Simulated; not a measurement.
# Cu3Pd: stress in a strained cell

Cu3Pd is deformed so: equal xx and yy strain of +1 %. What stress and forces result, by LAPW, PAW and all-electron datasets made for the crystal?

Program: an electronic-structure code. Level of theory: DFT PBEsol, scalar-relativistic. These are calculated values, not measurements.

## Step 1: The structure to begin with

It takes space group Pm-3m (No. 221, cubic). Conventional cell: a = 3.722 Å, b = 3.722 Å, c = 3.722 Å, α = 90.00°, β = 90.00°, γ = 90.00°. Cu (site symmetry 4/mmm) is surrounded by 8 Cu at 2.63 Å and 4 Pd at 2.63 Å. Pd (site symmetry m-3m) has 12 Cu at 2.63 Å in its first shell of neighbours.

Structure file:

```
Cu Pd
1.0
     3.72200    0.00000    0.00000
     0.00000    3.72200    0.00000
     0.00000    0.00000    3.72200
Cu Pd
3 1
Direct
  0.00000 0.50000 0.50000
  0.50000 0.00000 0.50000
  0.50000 0.50000 0.00000
  0.00000 0.00000 0.00000
```

Atoms are numbered in the order of the input: Cu1, Cu2, Cu3, Pd4.

## Step 2: The deformed structure

Space group Pm-3m before, P4/mmm after.

## Step 3: LAPW, all electrons

Input file input.yaml:

```yaml
crystal:
  lattice:
    - [3.75922, 0.0, 0.0]
    - [0.0, 3.75922, 0.0]
    - [0.0, 0.0, 3.722]
  atoms:
    - { symbol: Cu, position: [0.0, 0.5, 0.5] }
    - { symbol: Cu, position: [0.5, 0.0, 0.5] }
    - { symbol: Cu, position: [0.5, 0.5, 0.0] }
    - { symbol: Pd, position: [0.0, 0.0, 0.0] }
kpoints:
  mp_grid: { grid: [9, 9, 9] }
  band_path:
    path:
      - [0.0, 0.0, 0.0]
      - [0.0, 0.5, 0.0]
      - [0.5, 0.5, 0.0]
      - [0.0, 0.0, 0.0]
      - [0.0, 0.0, 0.5]
      - [0.0, 0.5, 0.5]
      - [0.5, 0.5, 0.5]
      - [0.0, 0.0, 0.5]
      - [0.0, 0.5, 0.0]
    npoints: 5
scf:
  occupations: { method: fermi_dirac, width: 0.05 }
hamiltonian:
  xc: pbesol
  pseudopotentials: { kind: all_electron, lapw: { basis_error: 0.0005 } }
output:
  forces: true
  stress: true
  eigenvalues: true
```

On the command line:

```
> dft run input.yaml --threads 1 --pin off --max-ram 4096MiB --backend cpu --events-out ev --progress --plain --runs-dir out
```

What it wrote, shortened:

```text
LAPW: plane waves up to 8.915 Å⁻¹, error target 5.0e-4 eV per atom; small_component_spin mean_spin; Cu in spheres of 1.304 Å, 19 of its electrons in bands, Dirac shells []; Pd in spheres of 1.341 Å, 28 of its electrons in bands, Dirac shells []
[...]
Pseudopotentials: kind: all_electron
Pseudopotential: Cu, LAPW, valence charge 19, Koelling and Harmon's equation, gaussian nucleus
Pseudopotential: Pd, LAPW, valence charge 28, Koelling and Harmon's equation, gaussian nucleus
Functional definition: PBEsol
[...]
Crystal: 4 atoms, lattice volume = 52.598 Å³
Basis set: ecut = 302.7983550823752 eV, 619 PW (Γ), exchange–correlation at level 2
Bands: 51, of which v1, the nominal top of the filled ones, is band 43 counted from 1 (42 counted from 0)
Symmetry: 16 space group operations
Space group: P4/mmm (ITA 123), of the structure as read, at distance tolerance 3.7e-5 Å
k-points: 75 of 729
[...]
SCF iter   1: F=—  HF=-272238.541233 eV  |F-HF|=—  |Δ(HF+E_count)|=         —  Δρ=6.64e-2  dr2=3.02e0  ethr=3.55e-3  ⟨swp⟩=2.0  Hψ=26027  notcnv=0
[...]
the basis was enlarged: its passes take 130.9 KiB over the memory plan, 1 of 1 planned eigensolver slots
[...]
SCF iter  14: F=-272234.431271 eV  HF=-272234.431271 eV  |F-HF|=5.65e-9  |Δ(HF+E_count)|=   4.63e-8  Δρ=1.90e-6  dr2=2.75e-9  ethr=3.09e-11  ⟨swp⟩=2.0  Hψ=11089  notcnv=0
[...]
NSCF: frozen V_eff on 41 k-points
SCF converged after 14 iterations
Free energy (F): -272234.431271 eV
[...]
E sigma→0 (E₀):  -272234.424861 eV
Entropy (-TS):   -0.012821 eV (-3.205 meV/atom)
Fermi energy:    16.672222 eV
[...]
--- Forces (eV/Å), atoms counted from 1 ---
  atom   1  Cu     0.00000000     0.00000000     0.00000000
  atom   2  Cu    -0.00000000     0.00000000     0.00000000
  atom   3  Cu     0.00000000     0.00000000     0.00000000
  atom   4  Pd    -0.00000000    -0.00000000     0.00000000
[...]
--- Stress (GPa, compression-positive) ---
      -10.998006       0.000000       0.000000
        0.000000     -10.998006       0.000000
        0.000000       0.000000     -10.604106
  P = ⅓ Tr σ = -10.8667 GPa (-108.667 kbar)
--- Band table (eV; the first three rows and the last of 75) ---
[...]
```

Run time: 54 s. Hardware: 1 thread of Intel Xeon 6975P-C (Granite Rapids), shared host; peak memory 0.88 GiB.

In short: pressure -10.87 GPa; no gap.

## Step 4: PAW with frozen cores

Input file input.yaml:

```yaml
crystal:
  lattice:
    - [3.75922, 0.0, 0.0]
    - [0.0, 3.75922, 0.0]
    - [0.0, 0.0, 3.722]
  atoms:
    - { symbol: Cu, position: [0.0, 0.5, 0.5] }
    - { symbol: Cu, position: [0.5, 0.0, 0.5] }
    - { symbol: Cu, position: [0.5, 0.5, 0.0] }
    - { symbol: Pd, position: [0.0, 0.0, 0.0] }
kpoints:
  mp_grid: { grid: [9, 9, 9] }
scf:
  occupations: { method: fermi_dirac, width: 0.05 }
hamiltonian:
  xc: pbesol
  pseudopotentials: { kind: paw }
output:
  forces: true
  stress: true
  eigenvalues: true
  efg: { contact_densities: true }
```

On the command line:

```
> dft run input.yaml --threads 1 --pin off --max-ram 4096MiB --backend cpu --events-out ev --progress --plain --runs-dir out
```

What it wrote, shortened:

```text
Pd: output.efg is read without spin–orbit coupling, which moves field gradients at and beside such atoms by some per cent and up to a factor of two; PAW files take it under magnetization.noncollinear and magnetization.spin_orbit
[...]
Pseudopotentials: kind: paw
Pseudopotential: Cu, paw, valence charge 19, recommended cutoff 420 eV (normal)
Pseudopotential: Pd, paw, valence charge 18, recommended cutoff 420 eV (normal)
Functional definition: PBEsol
[...]
Crystal: 4 atoms, lattice volume = 52.598 Å³
Basis set: ecut = 420 eV, 1021 PW (Γ), exchange–correlation on 54×54×50 points (8 copies of the dense FFT grid, shifted against one another)
Bands: 45, of which v1, the nominal top of the filled ones, is band 38 counted from 1 (37 counted from 0)
Symmetry: 16 space group operations
Space group: P4/mmm (ITA 123), of the structure as read, at distance tolerance 3.7e-5 Å
k-points: 75 of 729
[...]
--- Stress (GPa, compression-positive) ---
      -10.995017       0.000000       0.000000
        0.000000     -10.995017       0.000000
        0.000000       0.000000     -10.599410
  P = ⅓ Tr σ = -10.8631 GPa (-108.631 kbar)
--- PAW observables at the nuclei: V_zz in 10²¹ V/m², potentials from the cell's mean, atoms counted from 1 ---
  atom   1  Cu V_zz =    +2.348281   η = 0.0434   by run symmetry: allowed
            electrostatic potential = -3762.112891 V   contact ρ = 147253.055239 e/Å³
  atom   2  Cu V_zz =    +2.348281   η = 0.0434   by run symmetry: allowed
            electrostatic potential = -3762.112891 V   contact ρ = 147253.055239 e/Å³
  atom   3  Cu V_zz =    +2.329025   η = 0.0000   by run symmetry: allowed
            electrostatic potential = -3762.099409 V   contact ρ = 147252.905725 e/Å³
  atom   4  Pd V_zz =    +0.007314   η = 0.0000   by run symmetry: allowed
            electrostatic potential = -7250.788111 V   contact ρ = 864348.261545 e/Å³
--- Band table (eV; the first three rows and the last of 75) ---
[...]
```

Wall time 5.9 s (1 thread of Intel Xeon 6975P-C (Granite Rapids), shared host); peak memory 0.52 GiB.

Result: pressure -10.86 GPa; no gap; Vzz Cu1 2.35 (η = 0.04), Cu3 2.33 (η = 0.00), Pd4 0.01 (η = 0.00) (10²¹ V/m²).

## Step 5: Datasets made for this crystal

Edit input.yaml of step 4 so:

```diff
@@ -16,3 +16,3 @@
   xc: pbesol
-  pseudopotentials: { kind: paw }
+  pseudopotentials: { kind: all_electron, datasets: crystal }
 output:
```

On the command line:

```
> dft run input.yaml --threads 1 --pin off --max-ram 4096MiB --backend cpu --events-out ev --progress --plain --runs-dir out
```

What it wrote, shortened:

```text
[...]
Pd: output.efg is read without spin–orbit coupling, which moves field gradients at and beside such atoms by some per cent and up to a factor of two; PAW files take it under magnetization.noncollinear and magnetization.spin_orbit
[...]
Pseudopotentials: kind: all_electron
Pseudopotential: Cu, paw, valence charge 19, recommended cutoff 280 eV (normal), Koelling and Harmon's equation, gaussian nucleus
Pseudopotential: Pd, paw, valence charge 18, recommended cutoff 280 eV (normal), Koelling and Harmon's equation, gaussian nucleus
Functional definition: PBEsol
[...]
Crystal: 4 atoms, lattice volume = 52.598 Å³
Basis set: ecut = 280 eV, 563 PW (Γ), exchange–correlation on 48×48×48 points (8 copies of the dense FFT grid, shifted against one another)
Bands: 26, of which v1, the nominal top of the filled ones, is band 22 counted from 1 (21 counted from 0)
[...]
        0.000000     -10.997782       0.000000
        0.000000       0.000000     -10.603927
  P = ⅓ Tr σ = -10.8665 GPa (-108.665 kbar)
  It holds what live shells' own plane waves past their cutoff add
--- PAW observables at the nuclei: V_zz in 10²¹ V/m², potentials from the cell's mean, atoms counted from 1 ---
  atom   1  Cu V_zz =    +2.390536   η = 0.0398   by run symmetry: allowed
            electrostatic potential = -3760.631442 V   contact ρ = 147323.429337 e/Å³
  atom   2  Cu V_zz =    +2.390536   η = 0.0398   by run symmetry: allowed
            electrostatic potential = -3760.631442 V   contact ρ = 147323.429338 e/Å³
  atom   3  Cu V_zz =    +2.360363   η = 0.0000   by run symmetry: allowed
            electrostatic potential = -3760.615619 V   contact ρ = 147323.282060 e/Å³
  atom   4  Pd V_zz =    +0.001356   η = 0.0000   by run symmetry: allowed
            electrostatic potential = -7248.979095 V   contact ρ = 864349.881287 e/Å³
--- Band table (eV; the first three rows and the last of 75) ---
[... band rows left out ...]
[...]
```

Run time: 20 s. Hardware: 1 thread of Intel Xeon 6975P-C (Granite Rapids), shared host; peak memory 0.88 GiB.

This run gives: pressure -10.87 GPa; no gap; Vzz Cu1 2.39 (η = 0.04), Cu3 2.36 (η = 0.00), Pd4 0 (by symmetry or below 0.004) (10²¹ V/m²).

## Step 6: Side by side

Stress (GPa, compression positive):

| method | xx | yy | zz | yz | xz | xy |
| --- | --- | --- | --- | --- | --- | --- |
| LAPW | -11.00 | -11.00 | -10.60 | 0.00 | 0.00 | 0.00 |
| PAW | -11.00 | -11.00 | -10.60 | 0.00 | 0.00 | 0.00 |
| crystal datasets | -11.00 | -11.00 | -10.60 | 0.00 | 0.00 | 0.00 |

| method | pressure (GPa) | Vzz Cu1 (10²¹ V/m²) | Vzz Cu3 (10²¹ V/m²) | Vzz Pd4 (10²¹ V/m²) | SCF cycles, by the record's count |
| --- | --- | --- | --- | --- | --- |
| LAPW | -10.87 | – | – | – | 14 |
| PAW | -10.86 | 2.35 | 2.33 | 0.01 | 8 |
| crystal datasets | -10.87 | 2.39 | 2.36 | 0.00 | 14 |

## Step 7: Results

| quantity | value |
| --- | --- |
| pressure | LAPW -10.87, PAW -10.86, crystal datasets -10.87 GPa |
| largest shear or deviatoric stress (LAPW) | 0.26 GPa |

**Reading.** The largest part of the stress beyond the pressure is 0.26 GPa in size, in the zz component; the atoms are carried along and not relaxed. No run of the undeformed cell stands beside it, so pressure and stress hold what the given cell had before the change, as far as its symmetry allows. PAW: stress within 0.01 GPa of LAPW. Crystal datasets: stress within 0.01 GPa of LAPW.
